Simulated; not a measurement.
# GeNH₃+ (doublet): one geometry, many settings

What do other methods and options give for GeNH₃+ (doublet) at this geometry, and how long do they take?

Method: the settings change from run to run; program: unnamed code, Gaussian basis.

28 further runs of the same task are left out: 15 that didn't finish, 13 set aside as unsound or not needed.

## 1. What is computed

The geometry is a PBE0/def2-TZVP stationary point (not a proven minimum) of the parent state, kept for this charge and spin. No spin-orbit coupling is included. The filled d shell of Ge may be among the frozen orbitals whatever the setting's name suggests; the logs give the count.

5 atoms, charge 1, spin multiplicity 2.

Atoms are counted from 1 here; the program's logs count them from 0.

Bond lengths: Ge1–N2 1.894 Å, Ge1–H3 1.537 Å, Ge1–H4 1.537 Å, Ge1–H5 1.537 Å. Angles: N2–Ge1–H3 108.2°, N2–Ge1–H4 108.2°, N2–Ge1–H5 108.2°, H3–Ge1–H4 110.7°, H3–Ge1–H5 110.7°, H4–Ge1–H5 110.7°.

Geometry (Å):

```xyz
5
GeH3N
Ge   -0.2797   -0.0021    0.0009
N     1.6147    0.0123   -0.0051
H    -0.7720    1.4535    0.0039
H    -0.7514   -0.7367    1.2654
H    -0.7593   -0.7341   -1.2622
```

## 2. MP2 on ROHF/cc-pVDZ

The input, in.yaml:

```yaml
crystal:
  periodic: [false, false, false]
  atoms:
    - {symbol: Ge, position_ang: [-0.279676, -0.002127, 0.000875]}
    - {symbol: N, position_ang: [1.614684, 0.012278, -0.005052]}
    - {symbol: H, position_ang: [-0.771963, 1.453501, 0.003931]}
    - {symbol: H, position_ang: [-0.751362, -0.736741, 1.265415]}
    - {symbol: H, position_ang: [-0.759290, -0.734117, -1.262204]}
basis:
  gaussian: {orbitals: cc-pVDZ}
total_charge: 1
magnetization: {spin_polarized: false, initial_magnetization: 1}
correlation: {method: mp2, electrons: valence}
```

Run with:

```bash
$ dft run in.yaml --threads 1 --pin off --events-out ev --progress --plain --max-ram 2393MiB
```

The program printed:

```text
Functional definition: HF
  name "HF"
  cite "Fock, Z. Phys. 61, 126 (1930) doi:10.1007/BF01340294"
  parent pbe
  exchange = exact_x
  correlation = 0
591 factors; integrals over basis functions are off by at most 8.8e-4 eV
mean field evaluation 1: about -57982.6458 eV, gradient 3.1e1 eV
mean field evaluation 2: about -57982.6491 eV, gradient 3.1e1 eV
mean field evaluation 4: about -57987.9898 eV, gradient 7.2e0 eV
mean field evaluation 8: about -57988.4523 eV, gradient 1.1e-1 eV
mean field evaluation 16: about -57988.4517 eV, gradient 2.7e-1 eV
mean field evaluation 32: about -57988.4521 eV, gradient 1.5e-2 eV
mean field evaluation 64: about -57985.8664 eV, gradient 3.8e0 eV
mean field evaluation 96: about -57986.6450 eV, gradient 4.7e0 eV
mean field evaluation 128: about -57988.4525 eV, gradient 3.4e-2 eV
mean field evaluation 160: about -57988.4516 eV, gradient 9.6e-2 eV
mean field evaluation 192: about -57988.4521 eV, gradient 7.1e-4 eV
mean field evaluation 224: about -57988.4521 eV, gradient 7.6e-2 eV
mean field -57988.45213729 eV, -2131.0363100607 hartree, gradient 8.2e-10 eV, S^2 0.750000; 13 other end points of the search recorded, 0 dependent functions left out
mean field evaluation 256: about -57988.5715 eV, gradient 7.0e-3 eV
unrestricted determinant -57989.35728647 eV, -2131.0695736798 hartree, S^2 1.6129
10 core orbitals not correlated: weight in the atoms' cores, before any rotation towards them, 1.000 or more for the frozen orbitals, at most 0.000 for the correlated occupied ones
reference -57988.45213729 eV, -2131.0363100607 hartree; 11, 10 occupied and 35, 36 virtual orbitals, 591 factors
second order -5.53062741 eV of doubles, -0.08113034 eV of singles
Total energy: -57994.06389504 eV, -2131.2425383542 hartree
```

It took 9.5 s on 1 thread of Arm Neoverse V2, shared host.

## 3. NEVPT2(3,4)/cc-pVDZ

in.yaml: that of step 2 with these lines changed.

```diff
@@ -9,5 +9,5 @@
 basis:
-  gaussian: {orbitals: cc-pVDZ}
+  gaussian: {orbitals: cc-pVDZ, fitting: {mean_field: def2-universal-jkfit}}
 total_charge: 1
 magnetization: {spin_polarized: false, initial_magnetization: 1}
-correlation: {method: mp2, electrons: valence}
+correlation: {method: sc_nevpt2, electrons: outside_noble_gas, active_space: {window: {electrons: 3, orbitals: 4}}}
```

The command is unchanged.

The program printed, shortened:

```text
Functional definition: HF
  name "HF"
  cite "Fock, Z. Phys. 61, 126 (1930) doi:10.1007/BF01340294"
  parent pbe
[...]
397 factors; integrals over basis functions are off by at most 3.7e-1 eV
[...]
mean field -57988.45074520 eV, -2131.0362589025 hartree, gradient 2.5e-6 eV, S^2 0.750000; 13 other end points of the search recorded, 0 dependent functions left out
reference -57988.45074520 eV, -2131.0362589025 hartree; 21, 20 occupied and 35, 36 virtual orbitals, 397 factors
state -57989.27521305 eV, -2131.0665575370 hartree
state -57989.27521305 eV, -2131.0665575370 hartree; corrected -57993.52556859 eV, -2131.2227552223 hartree
state -57989.02580231 eV, -2131.0573918615 hartree
state -57989.02580231 eV, -2131.0573918615 hartree; corrected -57993.51584106 eV, -2131.2223977421 hartree
state -57989.27521305 eV, -2131.0665575370 hartree; corrected -57993.52556859 eV, -2131.2227552223 hartree
[...]
Total energy: -57993.52556859 eV, -2131.2227552223 hartree
```

Run time: 12 s. Hardware: 1 thread of Arm Neoverse V2, shared host.

From the report: 12 determinants; active occupations 1.95, 1.00, 0.04, 0.00.

## 4. HF/cc-pVDZ

in.yaml: that of step 3 with these lines changed.

```diff
@@ -11,3 +11,5 @@
 total_charge: 1
-magnetization: {spin_polarized: false, initial_magnetization: 1}
-correlation: {method: sc_nevpt2, electrons: outside_noble_gas, active_space: {window: {electrons: 3, orbitals: 4}}}
+magnetization: {spin_polarized: true, initial_magnetization: 1}
+hamiltonian: {xc: hf}
+scf: {lower_state_search: light}
+output: {orbitals: {seedname: orbitals}}
```

Same command.

The program printed, shortened:

```text
Functional definition: HF
  name "HF"
  cite "Fock, Z. Phys. 61, 126 (1930) doi:10.1007/BF01340294"
  parent pbe
[...]
397 factors; integrals over basis functions are off by at most 3.7e-1 eV
[...]
mean field -57989.35584643 eV, -2131.0695207591 hartree, gradient 7.9e-6 eV, S^2 1.612896; 8 other end points of the search recorded, 0 dependent functions left out
reference -57989.35584643 eV, -2131.0695207591 hartree; 21, 20 occupied and 35, 36 virtual orbitals, 397 factors
Total energy: -57989.35584643 eV, -2131.0695207591 hartree
```

It took 4.9 s on 1 thread of Arm Neoverse V2, shared host.

From the report: ⟨S²⟩ of the determinant 1.613 (pure doublet: 0.75). The determinant is far from a pure spin state, so its energy mixes those of several spin states (harmless only where they are near-degenerate, as at dissociation).

## 5. MP2 on ROHF/cc-pVDZ

The input, in.yaml:

```yaml
crystal:
  periodic: [false, false, false]
  atoms:
    - {symbol: Ge, position_ang: [-0.279676, -0.002127, 0.000875]}
    - {symbol: N, position_ang: [1.614684, 0.012278, -0.005052]}
    - {symbol: H, position_ang: [-0.771963, 1.453501, 0.003931]}
    - {symbol: H, position_ang: [-0.751362, -0.736741, 1.265415]}
    - {symbol: H, position_ang: [-0.759290, -0.734117, -1.262204]}
basis:
  gaussian: {orbitals: cc-pVDZ, fitting: {mean_field: def2-universal-jkfit}, point_charges: [{charge: 0.50, position_ang: [6.520, 0.630, 0.120]}]}
total_charge: 1
magnetization: {spin_polarized: false, initial_magnetization: 1}
correlation: {method: mp2, electrons: outside_noble_gas}
scf: {lower_state_search: full}
output: {forces: true}
```

Launched as before.

The program printed, shortened:

```text
Functional definition: HF
  name "HF"
  cite "Fock, Z. Phys. 61, 126 (1930) doi:10.1007/BF01340294"
  parent pbe
[...]
397 factors; integrals over basis functions are off by at most 3.7e-1 eV
[...]
mean field -57987.28581720 eV, -2130.9934485880 hartree, gradient 1.5e-10 eV, S^2 0.750000; 13 other end points of the search recorded, 0 dependent functions left out
[...]
unrestricted determinant -57988.16950415 eV, -2131.0259234844 hartree, S^2 1.6101
15 core orbitals not correlated: weight in the atoms' cores, before any rotation towards them, 0.996 or more for the frozen orbitals, at most 0.004 for the correlated occupied ones
reference -57987.28581720 eV, -2130.9934485880 hartree; 6, 5 occupied and 35, 36 virtual orbitals, 397 factors
second order -4.98666313 eV of doubles, -0.08151286 eV of singles
[...]
Total energy: -57992.35399319 eV, -2131.1797006203 hartree
Atom 0 at    -0.279676    -0.002127     0.000875 Å, force    -2.417950     0.856371     0.146784 eV/Å
Atom 1 at     1.614684     0.012278    -0.005052 Å, force     0.690965    -0.217054    -0.043005 eV/Å
Atom 2 at    -0.771963     1.453501     0.003931 Å, force     0.478409    -0.014581    -0.033115 eV/Å
Atom 3 at    -0.751362    -0.736741     1.265415 Å, force     0.526897    -0.320199     0.170129 eV/Å
Atom 4 at    -0.759290    -0.734117    -1.262204 Å, force     0.546675    -0.323309    -0.244079 eV/Å
Dipole moment:     0.106847    -0.075519    -0.013697 e Å
```

Run time: 8 s. Hardware: 1 thread of Arm Neoverse V2, shared host.

## 6. BCCD(T) on ROHF/6-31G*

The input, in.yaml:

```yaml
crystal:
  periodic: [false, false, false]
  atoms:
    - {symbol: Ge, position_ang: [-0.279676, -0.002127, 0.000875]}
    - {symbol: N, position_ang: [1.614684, 0.012278, -0.005052]}
    - {symbol: H, position_ang: [-0.771963, 1.453501, 0.003931]}
    - {symbol: H, position_ang: [-0.751362, -0.736741, 1.265415]}
    - {symbol: H, position_ang: [-0.759290, -0.734117, -1.262204]}
basis:
  gaussian: {orbitals: "6-31G*"}
total_charge: 1
magnetization: {spin_polarized: false, initial_magnetization: 1}
correlation: {method: bccd_t, electrons: outside_noble_gas, diis_vectors: 2}
```

The command is unchanged.

The program printed, shortened:

```text
Functional definition: HF
  name "HF"
  cite "Fock, Z. Phys. 61, 126 (1930) doi:10.1007/BF01340294"
  parent pbe
[...]
541 factors; integrals over basis functions are off by at most 5.8e-4 eV
[...]
mean field -57981.22310309 eV, -2130.7706479540 hartree, gradient 4.8e-10 eV, S^2 0.750000; 16 other end points of the search recorded, 0 dependent functions left out
[...]
determinant -57981.22310309 eV, -2130.7706479540 hartree, with singles and doubles -57987.25734513 eV, -2130.9924022586 hartree
determinant -57981.22308295 eV, -2130.7706472139 hartree, with singles and doubles -57987.25743196 eV, -2130.9924054498 hartree
determinant -57979.50125473 eV, -2130.7073711937 hartree, with singles and doubles -57985.35578297 eV, -2130.9225211385 hartree
determinant -57979.50119135 eV, -2130.7073688645 hartree, with singles and doubles -57985.35488802 eV, -2130.9224882495 hartree
determinant -57977.84185318 eV, -2130.6463893117 hartree, with singles and doubles -57983.61969101 eV, -2130.8587209356 hartree
determinant -57981.22310309 eV, -2130.7706479540 hartree, with singles and doubles -57987.28726045 eV, -2130.9935016266 hartree
determinant -57981.22308295 eV, -2130.7706472139 hartree, with singles and doubles -57987.28774342 eV, -2130.9935193754 hartree
unrestricted determinant -57982.11301760 eV, -2130.8033517091 hartree, S^2 1.6077
15 core orbitals not correlated: weight in the atoms' cores, before any rotation towards them, 0.996 or more for the frozen orbitals, at most 0.003 for the correlated occupied ones
reference -57981.22308295 eV, -2130.7706472139 hartree; 6, 5 occupied and 35, 36 virtual orbitals, 541 factors
second order -4.50474842 eV of doubles, -0.08131311 eV of singles
cycle   1  -5.98797974 eV  change    7.7e-2 eV  update   5.6e-2
[...]
cycle  39  -5.99631734 eV  change    5.0e-6 eV  update   8.7e-6
perturbative correction -0.31865591 eV, -0.0117103886 hartree
Total energy: -57987.53805619 eV, -2131.0027182002 hartree
```

It took 25 s on 1 thread of Arm Neoverse V2, shared host.

From the report: correlation -6.3150 eV; largest double amplitude 0.10.

## 7. The runs in one table

```csv
level,correlated,functions,energy (eV),time
MP2 on ROHF/cc-pVDZ,valence,56,-57994.0639,9.5 s
"NEVPT2(3,4)/cc-pVDZ",outside noble gas,56,-57993.5256,12 s
HF/cc-pVDZ,,56,-57989.3558,4.9 s
MP2 on ROHF/cc-pVDZ (beside a point charge),outside noble gas,56,-57992.3540,8 s
BCCD(T) on ROHF/6-31G*,outside noble gas,56,-57987.5381,25 s
```

## 8. Outcome

| quantity | value |
| --- | --- |
| runs | 5 |
| quickest | HF/cc-pVDZ, 4.9 s |
| slowest | BCCD(T) on ROHF/6-31G*, 25 s |

**Reading.** Total energies in different bases, with other cores or another treatment of relativity can't be set against each other. BCCD(T) on ROHF/6-31G* took 5 times as long as HF/cc-pVDZ; the jobs differ in more than the method.
